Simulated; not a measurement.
# C2SeN2: short molecular dynamics, part 2 of 3

Aim: for C2SeN2, run short molecular dynamics at set temperatures.

DFT PBE+D3(BJ), scalar-relativistic, plane waves, PAW. Earlier steps stand in the parts before.

### Step 7. Molecular dynamics, 1200 K

262 steps of 2 fs with a Langevin thermostat, velocities drawn for 1200 K, at 1.06 times the reference volume. The positions go on from an earlier stage's last frame.

Contents of input.yaml:

```yaml
crystal:
  lattice:
    - [4.5000719728, -3.6780265765, 0.0]
    - [4.5000719728, 3.6780265765, 0.0]
    - [0.0, 0.0, 13.3108577061]
  atoms:
    - { symbol: C, position: [1.0277518564, 0.3366444904, 0.6397325466] }
    - { symbol: C, position: [0.1550737503, 1.038356936, 0.3054845859] }
    - { symbol: C, position: [0.7042561178, 0.5670430092, 0.1284738438] }
    - { symbol: C, position: [0.4516365417, 0.8612000676, 0.8878495037] }
    - { symbol: C, position: [-0.0920876052, 0.7786711308, 0.3877825174] }
    - { symbol: C, position: [0.6583082994, 0.1803926455, 0.6287827185] }
    - { symbol: C, position: [0.1269949677, 0.537558238, 0.8964057232] }
    - { symbol: C, position: [0.4604678879, 0.2607574596, 0.0665232584] }
    - { symbol: Se, position: [0.7207401717, 0.4865927717, 0.6416196626] }
    - { symbol: Se, position: [0.229620842, 0.757801035, 0.3728253571] }
    - { symbol: Se, position: [0.7618387491, 0.2544984043, 0.099523946] }
    - { symbol: Se, position: [0.2136478244, 0.7771048901, 0.9618564281] }
    - { symbol: "N", position: [0.2218268312, 0.2999597011, 0.6588052311] }
    - { symbol: "N", position: [0.0551188773, 0.2212674685, 0.2910366593] }
    - { symbol: "N", position: [0.6478682025, 0.744166028, 0.1671703029] }
    - { symbol: "N", position: [0.5711848901, 0.9426696776, 0.8324329277] }
    - { symbol: "N", position: [0.717455081, 0.842098368, 0.417094694] }
    - { symbol: "N", position: [0.6365032703, 0.9753713696, 0.628243006] }
    - { symbol: "N", position: [0.1428699535, 0.3588662348, 0.8596826794] }
    - { symbol: "N", position: [0.2625194589, 0.2520151924, 0.0480167821] }
basis:
  ecutwfc: 420
kpoints:
  mp_grid: { grid: [2, 2, 1], shift: [0.5, 0.5, 0.0] }
hamiltonian:
  xc: pbe
  dispersion: d3bj
scf:
  occupations: { method: fermi_dirac, width: 0.1034 }
  lower_state_search: "off"
  convergence: { dr2_threshold: 1.0e-07 }
output:
  forces: true
  stress: true
md:
  timestep: 2.0
  n_steps: 262
  ensemble: nvt_langevin
  temperature: 1200.0
  initial_velocities: maxwell_boltzmann
  seed: 92225
  friction: 0.02
```

Launch:

```
$ dft run input.yaml --threads 4 --pin off --max-ram 9216MiB --backend cpu --events-out ev --progress --plain --runs-dir out
```

What it wrote (excerpt; [...] marks lines left out):

```text
Warning: md: disabling space-group detection — thermal motion breaks the input geometry's symmetry, so no spatial operation reduces the k-mesh or symmetrises the density; time reversal is kept, so that k and −k are solved as one point where they differ and the mesh holds both, and exact [...]
Warning: output.stress: scf.convergence.dr2_threshold = 1e-7 eV (the SCF's general default) is looser than the 2e-9 eV advised for a printed stress (1e-10 eV for each atom of the cell: 20). What an SCF threshold leaves in a stress goes as its square root, and in the free energy as the [...]
Warning: RAYON_NUM_THREADS=4 ignored (pool sized by the plan → 4); use --threads N
[...]
Pseudopotentials: kind: paw
[...]
md step    30: t =    60.00 fs  T =  1339.3 K  F+E_penalty+E_count = -26941.31849826 eV  E_kin = 3.462471 eV  P_inst = -0.5295 GPa  (11 SCF iters, 3 dispersion substeps)
[...]
md step    45: t =    90.00 fs  T =  1416.0 K  F+E_penalty+E_count = -26941.61434996 eV  E_kin = 3.660753 eV  P_inst = -1.2581 GPa  (9 SCF iters, 3 dispersion substeps)
[...]
md step    60: t =   120.00 fs  T =  1034.7 K  F+E_penalty+E_count = -26941.27741374 eV  E_kin = 2.674913 eV  P_inst = 2.0361 GPa  (10 SCF iters, 3 dispersion substeps)
md step    61: t =   122.00 fs  T =  1094.4 K  F+E_penalty+E_count = -26941.36768426 eV  E_kin = 2.829267 eV  P_inst = 2.8825 GPa  (9 SCF iters, 3 dispersion substeps)
md step    62: t =   124.00 fs  T =  1027.7 K  F+E_penalty+E_count = -26941.46108242 eV  E_kin = 2.656895 eV  P_inst = 3.0704 GPa  (9 SCF iters, 3 dispersion substeps)
```

### Step 8. The output, continued: dynamics (nvt_langevin) at 1200 K, volume x 1.06

Output, continued (excerpt; [...] marks lines left out):

```text
md step    63: t =   126.00 fs  T =  1158.8 K  F+E_penalty+E_count = -26941.33875747 eV  E_kin = 2.995606 eV  P_inst = 2.9164 GPa  (9 SCF iters, 3 dispersion substeps)
[...]
md step    91: t =   182.00 fs  T =  1052.0 K  F+E_penalty+E_count = -26940.92891918 eV  E_kin = 2.719751 eV  P_inst = 4.2661 GPa  (10 SCF iters, 3 dispersion substeps)
[...]
md step   175: t =   350.00 fs  T =  1486.0 K  F+E_penalty+E_count = -26941.44831045 eV  E_kin = 3.841494 eV  P_inst = 1.8334 GPa  (9 SCF iters, 3 dispersion substeps)
md step   176: t =   352.00 fs  T =  1353.2 K  F+E_penalty+E_count = -26941.52033872 eV  E_kin = 3.498231 eV  P_inst = -0.7986 GPa  (9 SCF iters, 3 dispersion substeps)
md step   177: t =   354.00 fs  T =  1356.1 K  F+E_penalty+E_count = -26941.34805332 eV  E_kin = 3.505745 eV  P_inst = -2.6697 GPa  (9 SCF iters, 3 dispersion substeps)
```

### Step 9. The output, continued: dynamics (nvt_langevin) at 1200 K, volume x 1.06

The log, continued (excerpt; [...] marks lines left out):

```text
md step   178: t =   356.00 fs  T =  1509.8 K  F+E_penalty+E_count = -26941.24398757 eV  E_kin = 3.903176 eV  P_inst = -3.0939 GPa  (9 SCF iters, 3 dispersion substeps)
[...]
md step   199: t =   398.00 fs  T =   949.6 K  F+E_penalty+E_count = -26941.29877185 eV  E_kin = 2.454945 eV  P_inst = 2.0274 GPa  (9 SCF iters, 3 dispersion substeps)
[...]
  atom   8  C     -5.43468208     2.14696283    -1.80122466
[...]
--- Stress (GPa, compression-positive) ---
       -2.643978       0.428572      -1.976643
        0.428572       0.498487      -2.083798
       -1.976644      -2.083798      -0.076370
  P = ⅓ Tr σ = -0.7406 GPa (-7.406 kbar)
--- Band table (eV) ---
[...]
--- MD trajectory: 262 steps, t = 0.0 → 524.0 fs ---
  final state: T = 1207.7 K   F+E_penalty+E_count = -26941.19587213 eV   E_kin = 3.122028 eV
```

Wall time 13 min (4 threads of Arm Neoverse V1, shared host); peak memory 0.76 GiB.

### Step 10. Traces and frames

One row in 14; energies are changes from the first frame, and the pressure holds the kinetic part:

```
time (fs)  T (K)  potential (meV/atom)  pressure (GPa)
      0.0   1140                   0.0             3.9
     28.0   1244                   9.7             0.3
     56.0   1224                 -24.7             0.1
     84.0   1604                 -45.1            -0.8
    112.0   1049                 -22.1             3.4
    140.0   1440                 -40.4            -1.3
    168.0   1049                 -48.0             0.7
    196.0   1081                 -20.5             3.1
    224.0    968                 -28.2             0.5
    252.0   1314                 -51.7            -0.9
    280.0   1271                 -28.0             2.0
    308.0   1261                  -4.1            -2.9
    336.0   1371                 -45.3             3.3
    364.0   1524                 -22.8            -0.2
    392.0   1324                 -43.5             1.8
    420.0   1218                 -32.4            -2.2
    448.0   1368                 -24.1             0.9
    476.0   1146                 -18.3            -0.4
    504.0   1229                 -34.0             1.9
```

Positions and forces at chosen times:

```xyz
20
Lattice="4.500 -3.678 0.000 4.500 3.678 0.000 0.000 0.000 13.311" Properties=species:S:1:pos:R:3:forces:R:3 pbc="T T T" time_fs=350.0 T_K=1486
C     6.660   -3.117    8.286   -4.169    4.171    1.309
C     5.624    2.745    4.928   -3.440   -1.053    1.112
C     5.948   -0.714    2.116   -0.708   -0.666   -0.777
C     5.898    1.706   12.119    1.664    0.463   -0.159
C     2.610    2.939    5.383   -0.887    3.310   -0.859
C     3.889   -3.042    8.322    3.713    4.169    0.107
C     3.152    1.696   11.771    0.412   -0.044   -0.095
C     3.135   -1.060    1.478    3.315   -2.203    1.173
Se    5.302   -1.732    8.490   -0.107   -1.207   -0.805
Se    4.073    1.706    5.603    0.216    0.464   -1.289
Se    4.673   -2.112    1.942   -0.587    0.133   -0.132
Se    4.332    2.071   13.015    1.442    0.328    1.714
N     2.837   -0.266    7.927    3.132   -3.351   -0.835
N     2.118   -0.446    5.237    1.999    1.212   -0.377
N     6.927   -0.090    2.038    0.217    0.299    0.036
N     7.057    1.771   11.900   -1.320   -0.441   -0.021
N     6.403    0.226    5.169    2.133   -4.009    1.004
N     7.849   -0.348    8.443   -2.839   -3.688    0.295
N     2.217    1.707   11.110   -1.896   -0.343   -1.143
N     2.501   -0.114    1.479   -2.290    2.455   -0.259
20
Lattice="4.500 -3.678 0.000 4.500 3.678 0.000 0.000 0.000 13.311" Properties=species:S:1:pos:R:3:forces:R:3 pbc="T T T" time_fs=524.0 T_K=1208
C     6.393   -2.768    7.614   -3.769    1.741    1.672
C     5.371    2.801    4.673    4.933    7.063   -5.583
C     5.712   -0.854    1.857   -0.928   -1.453    0.102
C     5.884    1.355   11.546   -2.090    0.360    1.918
C     3.167    2.888    5.400   -0.283   -0.882   -0.353
C     3.571   -3.098    8.132   -2.327   -2.303    0.268
C     2.929    1.271   11.724   -0.522   -2.065   -2.575
C     3.214   -1.215    1.235   -5.435    2.147   -1.801
Se    4.835   -1.791    8.136    1.335    0.861    0.253
Se    4.673    1.578    5.523   -4.195   -4.046    3.409
Se    4.363   -2.120    2.221    1.683   -0.648    1.042
Se    4.446    2.103   12.713   -0.185   -0.823   -1.739
N     2.630    0.281    7.019    2.567   -1.887   -1.378
N     1.344    0.011    4.020   -0.844   -1.977    1.511
N     6.546   -0.285    1.296    1.153    0.794   -0.061
N     6.731    0.592   11.325    0.597   -0.027   -0.716
N     6.804   -0.093    5.019    0.512   -0.149    0.562
N     7.115   -0.129    8.228    2.120    1.579   -0.290
N     2.284    0.600   10.939    2.141    2.640    3.022
N     2.125   -0.841    0.868    3.536   -0.926    0.738
```

Pair distribution functions g(r) over the second half, up to half the cell's height:

```
r (Å)   C-N  C-Se  C-C  N-Se
 1.05   0.9   0.0  0.0   0.0
 1.15  23.6   0.0  0.0   0.0
 1.25   7.4   0.0  0.0   0.0
 1.35   0.0   0.0  0.0   0.0
 1.45   0.0   0.0  0.0   0.0
 1.55   0.0   0.0  0.0   0.0
 1.65   0.0   0.2  0.0   0.0
 1.75   0.0   4.2  0.0   0.0
 1.85   0.0  10.7  0.0   0.0
 1.95   0.0   8.3  0.0   0.0
 2.05   0.0   1.1  0.0   0.0
 2.15   0.0   0.1  0.1   0.0
 2.25   0.0   0.1  0.2   0.0
 2.35   0.0   0.0  0.0   0.0
 2.45   0.1   0.0  0.1   0.0
 2.55   0.1   0.0  1.2   0.4
 2.65   0.1   0.0  0.9   0.8
 2.75   0.3   0.0  1.0   2.1
```

### Step 11. A check of the last frame with more k-points

Contents of input.yaml:

```yaml
crystal:
  lattice:
    - [4.5000719728, -3.6780265765, 0.0]
    - [4.5000719728, 3.6780265765, 0.0]
    - [0.0, 0.0, 13.3108577061]
  atoms:
    - { symbol: C, position: [0.0865715886, 0.3339786514, 0.5720201734] }
    - { symbol: C, position: [0.2159605163, 0.9776371526, 0.3510804389] }
    - { symbol: C, position: [0.7507347397, 0.5186020276, 0.1395119118] }
    - { symbol: C, position: [0.4695089299, 0.8379304782, 0.8674493171] }
    - { symbol: C, position: [0.9593217789, 0.7444446407, 0.4056942316] }
    - { symbol: C, position: [0.8179427624, 0.9755860114, 0.6109572551] }
    - { symbol: C, position: [0.1526560563, 0.4981269316, 0.8807644627] }
    - { symbol: C, position: [0.5222562878, 0.1918657215, 0.0928152353] }
    - { symbol: Se, position: [0.7807445544, 0.2937570338, 0.6112023354] }
    - { symbol: Se, position: [0.3046443173, 0.7337159499, 0.4149604255] }
    - { symbol: Se, position: [0.7729086584, 0.1965613576, 0.166824802] }
    - { symbol: Se, position: [0.208080247, 0.7799358908, 0.9550767462] }
    - { symbol: "N", position: [0.2540092517, 0.3303656749, 0.5273410199] }
    - { symbol: "N", position: [0.147815104, 0.1509290141, 0.3020150137] }
    - { symbol: "N", position: [0.7660303553, 0.6886540833, 0.0973941596] }
    - { symbol: "N", position: [0.6674391532, 0.8282851026, 0.8508076779] }
    - { symbol: "N", position: [0.7685449676, 0.7433952469, 0.3770742677] }
    - { symbol: "N", position: [0.8080205929, 0.7730077062, 0.6181223241] }
    - { symbol: "N", position: [0.1722931919, 0.3353351255, 0.821781491] }
    - { symbol: "N", position: [0.3503959249, 0.1218368885, 0.06518158] }
basis:
  ecutwfc: 420
kpoints:
  mp_grid: { grid: [4, 4, 2] }
hamiltonian:
  xc: pbe
  dispersion: d3bj
scf:
  occupations: { method: fermi_dirac, width: 0.1034 }
output:
  forces: true
  stress: true
  eigenvalues: true
  populations: true
  write_density: true
  write_potential: true
  elf: true
  volumetric_format: npy
```

Launch:

```
$ dft run input.yaml --threads 4 --pin off --max-ram 9216MiB --backend cpu --events-out ev --progress --plain --runs-dir out
```

What it wrote (excerpt; [...] marks lines left out):

```text
Warning: RAYON_NUM_THREADS=4 ignored (pool sized by the plan → 4); use --threads N
[...]
[... 5 set-up lines as earlier in the session ...]
[...]
Crystal: 20 atoms, lattice volume = 440.626 Å³
Basis set: ecut = 420 eV, 8631 PW (Γ), exchange–correlation on 80×80×180 points (8 copies of the dense FFT grid, shifted against one another)
[...]
WARN: The input density's exchange-correlation potential varies sharply where the density is thin. Do not read a vacuum level from v_tot or v_xc, or from such a field of the output density. On a cell that repeats whose density bears no net charge and no dipole along the vacuum's axis use [...]
  P = ⅓ Tr σ = -0.7334 GPa (-7.334 kbar)
--- Band table (eV; the first three rows and the last of 20) ---
[...]
--- Löwdin populations: 20 sites ---
  site symbol       q [e]
     0      C      3.9229
     1      C      4.0228
     2      C      3.9574
     3      C      3.9544
     4      C      3.9503
     5      C      3.9809
     6      C      3.9817
     7      C      3.9872
     8     Se     15.3937
     9     Se     15.3214
    10     Se     15.3708
    11     Se     15.5033
    12      N      5.1918
    13      N      5.2032
    14      N      5.1722
    15      N      5.1485
    16      N      5.2005
    17      N      5.1654
    18      N      5.1860
    19      N      5.1736
  spilling = 0.008913 (of n_electrons = 136.000000)
```

Run time: 34 s. Hardware: 4 threads of Arm Neoverse V1, shared host; peak memory 1.4 GiB.

Per atom:

```
atom  Löwdin electrons
  C1              3.92
  C2              4.02
  C3              3.96
  C4              3.95
  C5              3.95
  C6              3.98
  C7              3.98
  C8              3.99
 Se9             15.39
Se10             15.32
Se11             15.37
Se12             15.50
 N13              5.19
 N14              5.20
 N15              5.17
 N16              5.15
 N17              5.20
 N18              5.17
 N19              5.19
 N20              5.17
```

The Löwdin counts miss 1.21 of the 136 electrons, which the atomic orbitals do not span, so they are no charges.

Density in a lattice plane of the grid's cell (edges 5.81 and 13.31 Å, at 0.766 of the third edge), which holds C and Se and N.

Ten even steps from ' ' (0.00 e/Å³) to '@' (32.77 e/Å³):
```
                    
                    
                    
                    
                    
                    
      ..            
      @@            
                    
                    
                    
                    
                    
                    
                    
    --              
    %%              
              ..    
                    
                    
```
Columns run along the first of these edges and rows up along the second, over one cell in 10 and 20 even steps from the bottom left corner. Atoms in the plane (fractional): C at (0.52, 0.14), Se at (0.29, 0.61), Se at (0.20, 0.17), N at (0.69, 0.10), N at (0.74, 0.38).

ELF in the same plane.

Values, 12 rows by 6 columns:
```
0.16 0.00 0.00 0.00 0.29 0.67
0.72 0.00 0.00 0.01 0.75 0.95
0.01 0.11 0.54 0.01 0.02 0.07
0.64 0.64 0.93 0.30 0.86 0.74
0.54 0.68 0.66 0.28 0.90 0.77
0.08 0.44 0.84 0.05 0.02 0.03
0.21 0.00 0.00 0.15 0.75 0.74
0.05 0.02 0.01 0.14 0.85 0.78
0.40 0.92 0.58 0.13 0.02 0.01
0.48 0.21 0.69 0.45 0.76 0.38
0.08 0.67 0.35 0.71 0.27 0.93
0.00 0.03 0.01 0.07 0.35 0.06
```
Columns run along the first of these edges and rows up along the second, over one cell in 6 and 12 even steps from the bottom left corner. Atoms in the plane (fractional): C at (0.52, 0.14), Se at (0.29, 0.61), Se at (0.20, 0.17), N at (0.69, 0.10), N at (0.74, 0.38).

Both are smooth fields of the valence electrons: close to the nuclei they are not physical.

Maxima of ELF outside the ion cores: 0.95 beside N, off the lines to its neighbours, 0.7 Å from N; 0.95 beside Se, off the lines to its neighbours, 1.2 Å from Se; 0.94 in the shell around N, 0.8 Å from N.

### Step 12. Variant: same input

input.yaml, as its differences from that of step 11:

```diff
@@ -37,8 +37,3 @@
   forces: true
+  eigenvalues: true
   stress: true
-  eigenvalues: true
-  populations: true
-  write_density: true
-  write_potential: true
-  elf: true
-  volumetric_format: npy
```

Launch:

```
$ dft run input.yaml --threads 4 --pin off --max-ram 9216MiB --backend cpu --events-out ev --progress --plain --runs-dir out
```

What it wrote (excerpt; [...] marks lines left out):

```text
Warning: RAYON_NUM_THREADS=4 ignored (pool sized by the plan → 4); use --threads N
[...]
[... 5 set-up lines as earlier in the session ...]
[...]
Crystal: 20 atoms, lattice volume = 440.626 Å³
[...]
  atom   5  C     -0.28114623    -0.86205262    -0.31777464
  atom   6  C     -2.37382519    -2.33926928     0.26134285
  atom   7  C     -0.53040563    -2.07109105    -2.59019683
  atom   8  C     -5.45617236     2.14829352    -1.81086809
[...]
--- Stress (GPa, compression-positive) ---
       -2.641952       0.450868      -1.987751
        0.450868       0.504075      -2.067656
       -1.987751      -2.067656      -0.062364
  P = ⅓ Tr σ = -0.7334 GPa (-7.334 kbar)
--- Band table (eV; the first three rows and the last of 20) ---
[...]
```

Run time: 23 s. Hardware: 4 threads of Arm Neoverse V1, shared host; peak memory 1.3 GiB.

```
    run     ending  energy change  pressure (GPa)  gap (eV)  force (eV/Å)  cycles  time
step 11  converged              0            -0.7      1.96         10.28      11  34 s
variant  converged   0.0 meV/atom            -0.7      1.96         10.28      11  23 s
```

Energy and cycle count are those of the reference, so the change (incidental keys) left the result and the number of cycles as they were.

Against the trajectory's mesh the free energy moves by +1.4 meV/atom and the forces by up to 0.129 eV/Å.

[end of part 2 of 3]
